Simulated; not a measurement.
# ZnPt3: candidate structures, part 4 of 4

2 trial structures of ZnPt3 are relaxed, then compared.

DFT PBE, scalar-relativistic, plane waves, PAW. The steps go on from the part before.

## (9) Full relaxation (candidate B)

input.yaml

```yaml
crystal:
  lattice:
    - [0.0, 3.1377069111, 3.1377069111]
    - [3.1377069111, 0.0, 3.1377069111]
    - [3.1377069111, 3.1377069111, 0.0]
  atoms:
    - { symbol: Zn, position: [0.0, 0.0, 0.0] }
    - { symbol: Pt, position: [0.5, 0.5, 0.5] }
    - { symbol: Pt, position: [0.25, 0.25, 0.25] }
    - { symbol: Pt, position: [0.75, 0.75, 0.75] }
basis:
  ecutwfc: 420
kpoints:
  mp_grid: { grid: [12, 12, 12] }
hamiltonian:
  xc: pbe
scf:
  occupations: { method: gaussian, width: 0.1 }
output:
  forces: true
  stress: true
  eigenvalues: true
relax:
  adjacent_minimum: "off"
  f_tol: 0.01
  max_steps: 80
  cell: { stress_tol: 0.05 }
```

Launch:

```
> dft run input.yaml --threads 1 --pin off --max-ram 2560MiB --backend cpu --events-out ev --progress --plain --runs-dir out
```

The log of the run:

```text
Warning: RAYON_NUM_THREADS=1 ignored (pool sized by the plan → 1); use --threads N
Engine: dft, x86_64-unknown-linux-gnu
Pseudopotentials: kind: paw
Pseudopotential: Zn, paw, valence charge 12, recommended cutoff 420 eV (normal), Zn.paw
Pseudopotential: Pt, paw, valence charge 18, recommended cutoff 420 eV (normal), Pt.paw
Functional definition: PBE
  parameter kappa = 0.804
  parameter beta = 0.06672455060314922
  exchange = pbe_x(kappa = kappa, mu = beta*pi^2/3)
  correlation = pbe_c(beta = beta)
Crystal: 4 atoms, lattice volume = 61.783 Å³
Basis set: ecut = 420 eV, 1243 PW (Γ), exchange–correlation on 60×60×60 points (8 copies of the dense FFT grid, shifted against one another)
Bands: 40, of which v1, the nominal top of the filled ones, is band 33 counted from 1 (32 counted from 0)
Symmetry: 48 space group operations
Space group: Fm-3m (ITA 225), of the structure as read, at distance tolerance 4.0e-5 Å
k-points: 72 of 1728
Non-local potential: Zn, projectors of the file, l = 0: 2, l = 1: 2, l = 2: 3, l = 3: 1
Non-local potential: Pt, projectors of the file, l = 0: 3, l = 1: 2, l = 2: 2, l = 3: 1
PAW form: soft (Blöchl's): semilocal exchange-correlation on the pseudo side does not see the compensation charge
PAW one-centre angular grid: Zn, 590 points (default); XC on 64 Gauss nodes
PAW one-centre angular grid: Pt, 590 points (default); XC on 64 Gauss nodes
Initial density: superposition of atomic densities (neutral atoms: chi_scale 0, normalization atom), corrected by the library's trained network
Initial wavefunctions: pseudopotential atomic-orbital guess
Functional: x = pbe(κ = 0.804, μ = 0.2195149727645171), c = pbe(β = 0.06672455060314922)
SCF iter   1: F=—  HF=-40888.792177 eV  |F-HF|=—  |Δ(HF+E_count)|=         —  Δρ=4.55e-3  dr2=7.84e-3  ethr=1.77e-3  ⟨swp⟩=5.6  Hψ=9996  notcnv=0  defer=15
preconditioner: auto → Kerker (q_TF=auto, 2.758 Å⁻¹)  [metal: Δε(μ)=0.016 eV  Ē_g=9.312 eV  σ=0.100 eV  W_gap=0.09  n_scr=14 (ndim 8)  ℏωp=30.6 eV  f_vac=0.000  D(μ)=2.61/eV (n_scr^D=14)]
SCF iter   2: F=—  HF=-40888.794742 eV  |F-HF|=—  |Δ(HF+E_count)|=   2.56e-3  Δρ=2.60e-3  dr2=2.52e-3  ethr=1.19e-5  ⟨swp⟩=1.9  Hψ=4478  notcnv=0  defer=15
SCF iter   3: F=—  HF=-40888.794709 eV  |F-HF|=—  |Δ(HF+E_count)|=   3.25e-5  Δρ=4.59e-4  dr2=1.41e-4  ethr=3.82e-6  ⟨swp⟩=2.2  Hψ=4137  notcnv=0  defer=15
SCF iter   4: F=—  HF=-40888.794671 eV  |F-HF|=—  |Δ(HF+E_count)|=   3.79e-5  Δρ=2.73e-4  dr2=2.45e-5  ethr=2.13e-7  ⟨swp⟩=2.0  Hψ=4005  notcnv=0  defer=15
SCF iter   5: F=—  HF=-40888.794662 eV  |F-HF|=—  |Δ(HF+E_count)|=   9.64e-6  Δρ=1.03e-4  dr2=6.13e-6  ethr=3.71e-8  ⟨swp⟩=2.0  Hψ=3399  notcnv=0  defer=15
SCF iter   6: F=—  HF=-40888.794660 eV  |F-HF|=—  |Δ(HF+E_count)|=   1.73e-6  Δρ=3.09e-5  dr2=7.46e-7  ethr=9.29e-9  ⟨swp⟩=2.0  Hψ=3281  notcnv=0  defer=15
SCF iter   7: F=-40888.794660 eV  HF=-40888.794660 eV  |F-HF|=1.38e-8  |Δ(HF+E_count)|=   1.92e-7  Δρ=4.90e-6  dr2=2.06e-8  ethr=1.52e-10  ⟨swp⟩=6.0  Hψ=11883  notcnv=0
SCF 1 converged in 7 iterations: F = -40888.794660 eV  dr2 = 2.06e-8
relax step   1: F+E_penalty+E_count = -40888.79465977 eV  Δ(F+E_penalty+E_count) = +0.000e0 eV  max|allowed force component| = 8.558e-17 eV/Å  Δτ_max = 0.0000 Å  P = -0.111 GPa  Ω = 61.783 Å³  (7 SCF iters, dr2 threshold 1.00e-7 eV, accepted)
Crystal: 4 atoms, lattice volume = 61.704 Å³
Initial density: handed on by an earlier stage of this run
Initial wavefunctions: those handed on with the density
iter 1 solved again at ethr=1.31e-8 eV; its pass at ethr=3.10e-3 eV (dr2=8.64e-6 eV) is discarded
SCF iter   1: F=—  HF=-40888.794697 eV  |F-HF|=—  |Δ(HF+E_count)|=         —  Δρ=1.12e-4  dr2=1.07e-5  ethr=1.31e-8  ⟨swp⟩=2.0  Hψ=11781  notcnv=0
preconditioner: auto → Kerker (q_TF=auto, 2.759 Å⁻¹)  [metal: Δε(μ)=0.021 eV  Ē_g=9.316 eV  σ=0.100 eV  W_gap=0.12  n_scr=14 (ndim 8)  ℏωp=30.6 eV  f_vac=0.000  D(μ)=2.59/eV (n_scr^D=14)]
SCF iter   2: F=—  HF=-40888.794696 eV  |F-HF|=—  |Δ(HF+E_count)|=   9.16e-7  Δρ=6.43e-5  dr2=3.38e-6  ethr=1.31e-8  ⟨swp⟩=1.0  Hψ=2880  notcnv=0
SCF iter   3: F=—  HF=-40888.794696 eV  |F-HF|=—  |Δ(HF+E_count)|=   7.84e-7  Δρ=1.97e-5  dr2=3.18e-7  ethr=5.12e-9  ⟨swp⟩=2.3  Hψ=3850  notcnv=0
SCF iter   4: F=—  HF=-40888.794695 eV  |F-HF|=—  |Δ(HF+E_count)|=   1.09e-7  Δρ=7.85e-6  dr2=3.68e-8  ethr=4.82e-10  ⟨swp⟩=2.0  Hψ=4050  notcnv=0
iter 5 did not close the SCF: its close was put off for the readings that it lacked (scf_convergence_deferred on its scf_iter line)
SCF iter   5: F=-40888.794695 eV  HF=-40888.794695 eV  |F-HF|=1.51e-9  |Δ(HF+E_count)|=   1.30e-8  Δρ=2.84e-6  dr2=3.97e-9  ethr=5.58e-11  ⟨swp⟩=2.0  Hψ=3536  notcnv=0
SCF iter   6: F=-40888.794695 eV  HF=-40888.794695 eV  |F-HF|=7.28e-12  |Δ(HF+E_count)|=  3.35e-10  Δρ=4.57e-7  dr2=8.31e-11  ethr=6.02e-12  ⟨swp⟩=2.0  Hψ=9064  notcnv=0
SCF 2 converged in 6 iterations: F = -40888.794695 eV  dr2 = 8.31e-11
relax step   2: F+E_penalty+E_count = -40888.79469541 eV  Δ(F+E_penalty+E_count) = -3.564e-5 eV  max|allowed force component| = 1.018e-16 eV/Å  Δτ_max = 0.0000 Å  P = +0.145 GPa  Ω = 61.704 Å³  energy of the carried Pulay correction = +4.399e-5 eV  (6 SCF iters, dr2 threshold 3.06e-8 eV, rejected (line search))
Crystal: 4 atoms, lattice volume = 61.749 Å³
iter 1 solved again at ethr=3.85e-9 eV; its pass at ethr=3.10e-3 eV (dr2=2.54e-6 eV) is discarded
SCF iter   1: F=—  HF=-40888.794691 eV  |F-HF|=—  |Δ(HF+E_count)|=         —  Δρ=6.27e-5  dr2=3.24e-6  ethr=3.85e-9  ⟨swp⟩=2.0  Hψ=11795  notcnv=0
preconditioner: auto → Kerker (q_TF=auto, 2.759 Å⁻¹)  [metal: Δε(μ)=0.022 eV  Ē_g=9.309 eV  σ=0.100 eV  W_gap=0.12  n_scr=14 (ndim 8)  ℏωp=30.6 eV  f_vac=0.000  D(μ)=2.59/eV (n_scr^D=14)]
SCF iter   2: F=—  HF=-40888.794691 eV  |F-HF|=—  |Δ(HF+E_count)|=   3.09e-7  Δρ=3.59e-5  dr2=1.01e-6  ethr=3.85e-9  ⟨swp⟩=1.0  Hψ=2880  notcnv=0
SCF iter   3: F=—  HF=-40888.794691 eV  |F-HF|=—  |Δ(HF+E_count)|=   2.18e-7  Δρ=1.23e-5  dr2=1.10e-7  ethr=1.52e-9  ⟨swp⟩=2.3  Hψ=3974  notcnv=0
SCF iter   4: F=—  HF=-40888.794691 eV  |F-HF|=—  |Δ(HF+E_count)|=   4.19e-8  Δρ=4.16e-6  dr2=1.17e-8  ethr=1.66e-10  ⟨swp⟩=2.0  Hψ=4046  notcnv=0
SCF iter   5: F=—  HF=-40888.794691 eV  |F-HF|=—  |Δ(HF+E_count)|=   3.25e-9  Δρ=1.48e-6  dr2=1.10e-9  ethr=1.77e-11  ⟨swp⟩=2.0  Hψ=3523  notcnv=0
SCF iter   6: F=-40888.794691 eV  HF=-40888.794691 eV  |F-HF|=0.00e0  |Δ(HF+E_count)|=  8.00e-11  Δρ=2.51e-7  dr2=2.85e-11  ethr=1.00e-12  ⟨swp⟩=3.0  Hψ=11979  notcnv=0
SCF 3 converged in 6 iterations: F = -40888.794691 eV  dr2 = 2.85e-11
relax step   3: F+E_penalty+E_count = -40888.79469066 eV  Δ(F+E_penalty+E_count) = -3.089e-5 eV  max|allowed force component| = 1.388e-16 eV/Å  Δτ_max = 0.0000 Å  P = -0.000 GPa  Ω = 61.749 Å³  energy of the carried Pulay correction = +1.906e-5 eV  (6 SCF iters, accepted)
Initial wavefunctions: pseudopotential atomic-orbital guess (no wavefunctions were taken with the density)
iter 1 solved again at ethr=4.40e-8 eV; its pass at ethr=3.10e-3 eV (dr2=2.91e-5 eV) is discarded
SCF iter   1: F=—  HF=-40888.794683 eV  |F-HF|=—  |Δ(HF+E_count)|=         —  Δρ=6.15e-7  dr2=1.33e-10  ethr=4.40e-8  ⟨swp⟩=3.0  Hψ=17532  notcnv=0
eigensolver tolerance schedule: the retry pair's looser diagonalisation over-reported the residual by 217982.42 of it (diagonalisation noise at an unbounded share of the residual, at the tolerance the schedule requests for it); recorded, not acted on — ethr = c·dr2/N_el stays at c = 1.0e-1
SCF iter   2: F=—  HF=-40888.794686 eV  |F-HF|=—  |Δ(HF+E_count)|=   3.63e-6  Δρ=3.07e-7  dr2=2.14e-11  ethr=1.00e-12  ⟨swp⟩=3.0  Hψ=7068  notcnv=0
iter 3 did not close the SCF: its close was put off for the readings that it lacked (scf_convergence_deferred on its scf_iter line)
SCF iter   3: F=-40888.794686 eV  HF=-40888.794686 eV  |F-HF|=7.28e-12  |Δ(HF+E_count)|=  2.91e-11  Δρ=1.76e-7  dr2=1.47e-11  ethr=1.00e-12  ⟨swp⟩=2.0  Hψ=3160  notcnv=0
iter 4 did not close the SCF: its close was put off for the readings that it lacked (scf_convergence_deferred on its scf_iter line)
SCF iter   4: F=-40888.794686 eV  HF=-40888.794686 eV  |F-HF|=7.28e-12  |Δ(HF+E_count)|=  7.28e-12  Δρ=7.95e-8  dr2=4.44e-12  ethr=1.00e-12  ⟨swp⟩=1.0  Hψ=2880  notcnv=0
iter 5 did not close the SCF: its close was put off for the readings that it lacked (scf_convergence_deferred on its scf_iter line)
SCF iter   5: F=-40888.794686 eV  HF=-40888.794686 eV  |F-HF|=7.28e-12  |Δ(HF+E_count)|=  1.46e-11  Δρ=2.18e-8  dr2=4.62e-13  ethr=1.00e-12  ⟨swp⟩=1.0  Hψ=2880  notcnv=0
iter 6 did not close the SCF: its close was put off for the readings that it lacked (scf_convergence_deferred on its scf_iter line)
SCF iter   6: F=-40888.794686 eV  HF=-40888.794686 eV  |F-HF|=7.28e-12  |Δ(HF+E_count)|=  1.46e-11  Δρ=1.08e-8  dr2=3.59e-14  ethr=1.00e-12  ⟨swp⟩=1.0  Hψ=2880  notcnv=0
SCF iter   7: F=-40888.794686 eV  HF=-40888.794686 eV  |F-HF|=2.18e-11  |Δ(HF+E_count)|=  7.28e-12  Δρ=3.37e-9  dr2=3.17e-15  ethr=1.00e-12  ⟨swp⟩=1.1  Hψ=6081  notcnv=0
SCF 4 converged in 7 iterations: F = -40888.794686 eV  dr2 = 3.17e-15
relax step   4: F+E_penalty+E_count = -40888.79468634 eV  Δ(F+E_penalty+E_count) = +4.312e-6 eV  max|allowed force component| = 1.850e-16 eV/Å  Δτ_max = 0.0000 Å  P = -0.000 GPa  Ω = 61.749 Å³  stress off target by 2.71e-4 GPa  SCF on the basis re-selected at this cell (its energy is not comparable with the rows above)  (7 SCF iters)
basis re-selected at this cell: Δ(F+E_penalty+E_count) = +4.312e-6 eV, ΔP = -0.000 GPa vs the last step (what re-selecting the basis moved, of the pressure what is left beyond the Pulay correction that the steps carried, after the strain that the cell walked since its last selection, with what the two solves' SCF thresholds leave and, on support functions, any second-order correction that the steps lacked; it is no measure of the basis error at this ecutwfc). This SCF's stress stands 2.71e-4 GPa from its target on what of the cell is left free (relax.cell.stress_tol is 5.00e-2 GPa) and its largest allowed force component is 1.85e-16 eV/Å (relax.f_tol is 1.00e-2 eV/Å): within both
SCF converged after 7 iterations
Free energy (F): -40888.794686 eV
Harris-Foulkes:  -40888.794686 eV  (|F-HF|=2.18e-11)
Internal energy: -40888.781715 eV  (E = F + TS)
E sigma→0 (E₀):  -40888.788201 eV
Entropy (-TS):   -0.012972 eV (-3.243 meV/atom)
Fermi energy:    19.308049 eV
--- Per-component energies (eV) ---
  E_band       = -419.430083
  E_kinetic    = 2045.488989
  E_local      = -6195.895727  (includes V_loc(G=0)·N_el)
  E_nonlocal   = 1214.067033
  E_hartree    = 2369.704955
  E_xc         = -922.480743
  E_vxc        = -960.390420  (∫ρ·V_xc dr)
  E_paw        = -30189.915407  (= ΣΔE_a)
  E_vpaw       = -1262.110087  (= ΣTr[D̂ρ^β])
  E_aug_tail   = 0.000224  (compensation charges beyond the density's cutoff)
  E_ewald      = -9209.751038
  E_smearing   = -0.012972  (= −TS)
  E_closure    = -0.000000  (closes the sum)
  Σ components = -40888.794686   (vs F -40888.794686, Δ=0.00e0)
--- Forces (eV/Å), atoms counted from 1 ---
  atom   1  Zn     0.00000000    -0.00000000    -0.00000000
  atom   2  Pt     0.00000000    -0.00000000    -0.00000000
  atom   3  Pt     0.00000000    -0.00000000    -0.00000000
  atom   4  Pt    -0.00000000     0.00000000     0.00000000
  max |Σ_I F_I| component: 9.07e-29 eV/Å
--- Stress (GPa, compression-positive) ---
       -0.000271       0.000000      -0.000000
        0.000000      -0.000271       0.000000
       -0.000000      -0.000000      -0.000271
  P = ⅓ Tr σ = -0.0003 GPa (-0.003 kbar)
--- Band table (eV; the first three rows and the last of 72) ---
  k-point 0: bands = ["-78.6256", "-78.6055", "-78.5809", "-32.9516", "-32.9516", "-32.9516", "-32.8787", "-32.8787", "-32.8787", "-32.7152", "-32.7152", "-32.7152", "9.6828", "12.3028", "12.3028", "12.5557", "12.5557", "12.5557", "14.6834", "14.6834", "14.8020", "14.8020", "14.8020", "15.5360", "15.5360", "15.5360", "18.5807", "18.5807", "18.6392", "18.6392", "18.6392", "18.8260", "18.8260", "22.7048", "24.6168", "25.7661", "25.7661", "25.7661", "26.8716", "26.8716"]
  k-point 1: bands = ["-78.6250", "-78.6056", "-78.5814", "-32.9553", "-32.9546", "-32.9546", "-32.8762", "-32.8762", "-32.8713", "-32.7190", "-32.7147", "-32.7147", "9.7844", "12.3251", "12.3251", "12.5417", "12.5543", "12.5543", "14.5709", "14.5709", "14.7062", "14.9513", "14.9513", "15.5406", "15.5406", "15.6085", "18.3985", "18.4634", "18.4634", "18.5662", "18.5662", "18.9125", "18.9125", "22.8201", "24.3610", "25.7144", "25.7832", "25.7832", "26.3910", "26.6753"]
  k-point 2: bands = ["-78.6234", "-78.6059", "-78.5828", "-32.9620", "-32.9620", "-32.9612", "-32.8702", "-32.8702", "-32.8558", "-32.7291", "-32.7132", "-32.7132", "10.0830", "12.3853", "12.3853", "12.5069", "12.5510", "12.5510", "14.4847", "14.4847", "14.5346", "15.0945", "15.0945", "15.6072", "15.6072", "15.6770", "17.8242", "18.1476", "18.1476", "18.5261", "18.5261", "18.9747", "18.9747", "23.0255", "23.4586", "25.6687", "25.8169", "25.8169", "26.2911", "26.3071"]
  k-point 71: bands = ["-78.6080", "-78.6080", "-78.5961", "-33.0237", "-32.9596", "-32.9596", "-32.8868", "-32.8206", "-32.8203", "-32.7334", "-32.7334", "-32.7015", "12.3158", "12.3158", "12.3467", "12.5663", "12.6130", "13.1493", "13.8354", "13.8354", "14.5638", "15.1415", "15.8924", "15.9138", "15.9138", "16.3956", "16.3956", "17.5620", "17.6784", "18.5252", "18.5681", "18.5681", "18.8255", "19.5903", "19.6401", "19.6401", "27.2947", "27.6319", "27.6319", "28.0989"]
--- Relaxed structure (3 steps of the walk, 2 accepted, 1 SCFs on fresh bases) ---
  F+E_penalty+E_count = -40888.79468634 eV   max|allowed force component| = 1.850e-16 eV/Å   (the final SCF, on the basis selected at the relaxed cell)
  cell:  # Å, volume = 61.7485 Å³
    - [6.369215041119489e-35, 3.137127809305348, 3.137127809305348]
    - [3.137127809305348, -3.8215290246716924e-35, 3.137127809305348]
    - [3.137127809305348, 3.137127809305348, -5.095372032895589e-35]
  atoms:
    - { symbol: Zn, position: [3.716377689358206e-36, 3.396689285972553e-36, -2.5974682775084225e-36] }
    - { symbol: Pt, position: [0.5, 0.5, 0.5] }
    - { symbol: Pt, position: [0.25, 0.25, 0.25] }
    - { symbol: Pt, position: [0.75, 0.75, 0.75] }
```

Run time: 51 s. Hardware: 1 thread of Intel Xeon Platinum 8259CL at 2.50GHz (Skylake/Cascade Lake), shared host; peak memory 0.5 GiB.

The steps of the relaxation:

```csv
step,energy from step 1 (eV/cell),largest force component (eV/Å),pressure (GPa),volume (Å³)
1,0.0000,0.0000,-0.11,61.78
2,0.0000,0.0000,0.14,61.70
3,0.0000,0.0000,0.00,61.75
4,0.0000,0.0000,0.00,61.75
```

Step 1 is the start. Step 4 repeats the geometry before it on a plane-wave basis chosen anew for that cell, so its energy need not be comparable with the rows above. Step 2 was tried and not accepted.

Lengths and angles in the start's conventional setting:

|  | before | after | change |
| --- | --- | --- | --- |
| a (Å) | 6.275 | 6.274 | 0.0 % |
| b (Å) | 6.275 | 6.274 | 0.0 % |
| c (Å) | 6.275 | 6.274 | 0.0 % |
| volume (Å³/atom) | 15.45 | 15.44 | -0.1 % |
| shortest distance (Å) | 2.717 | 2.717 | 0.0 % |
| space group (0.01 Å) | Fm-3m | Fm-3m | same |

Forces and stress were held to the start's 48 operations: a distortion of lower symmetry was not tested.

## (10) Ranking

What follows sums up all 4 parts.

Formation energies count from the elements, computed with the same settings in runs not shown here.

```
candidate                                                 start  space group at the end  atoms  volume (Å³/atom)  energy above the lowest (meV/atom)  gap on the mesh (eV)  formation energy (eV/atom)
        A  structure reported for this formula (Pm-3m, No. 221)                   Pm-3m      4             15.16                                 0.0                  0.00                      -0.318
        B                     BiF3 (D0_3) type (Fm-3m, No. 225)                   Fm-3m      4             15.44                               141.4                  0.00                      -0.176
```

**Reading.** The lowest is A, in Pm-3m; B follows 141 meV/atom higher. The ranking holds among these candidates alone. With -0.32 eV/atom the lowest lies under the elements, which doesn't yet make it stable against other compounds of them. These runs have no spin-orbit coupling; with Pt it would split and shift bands.
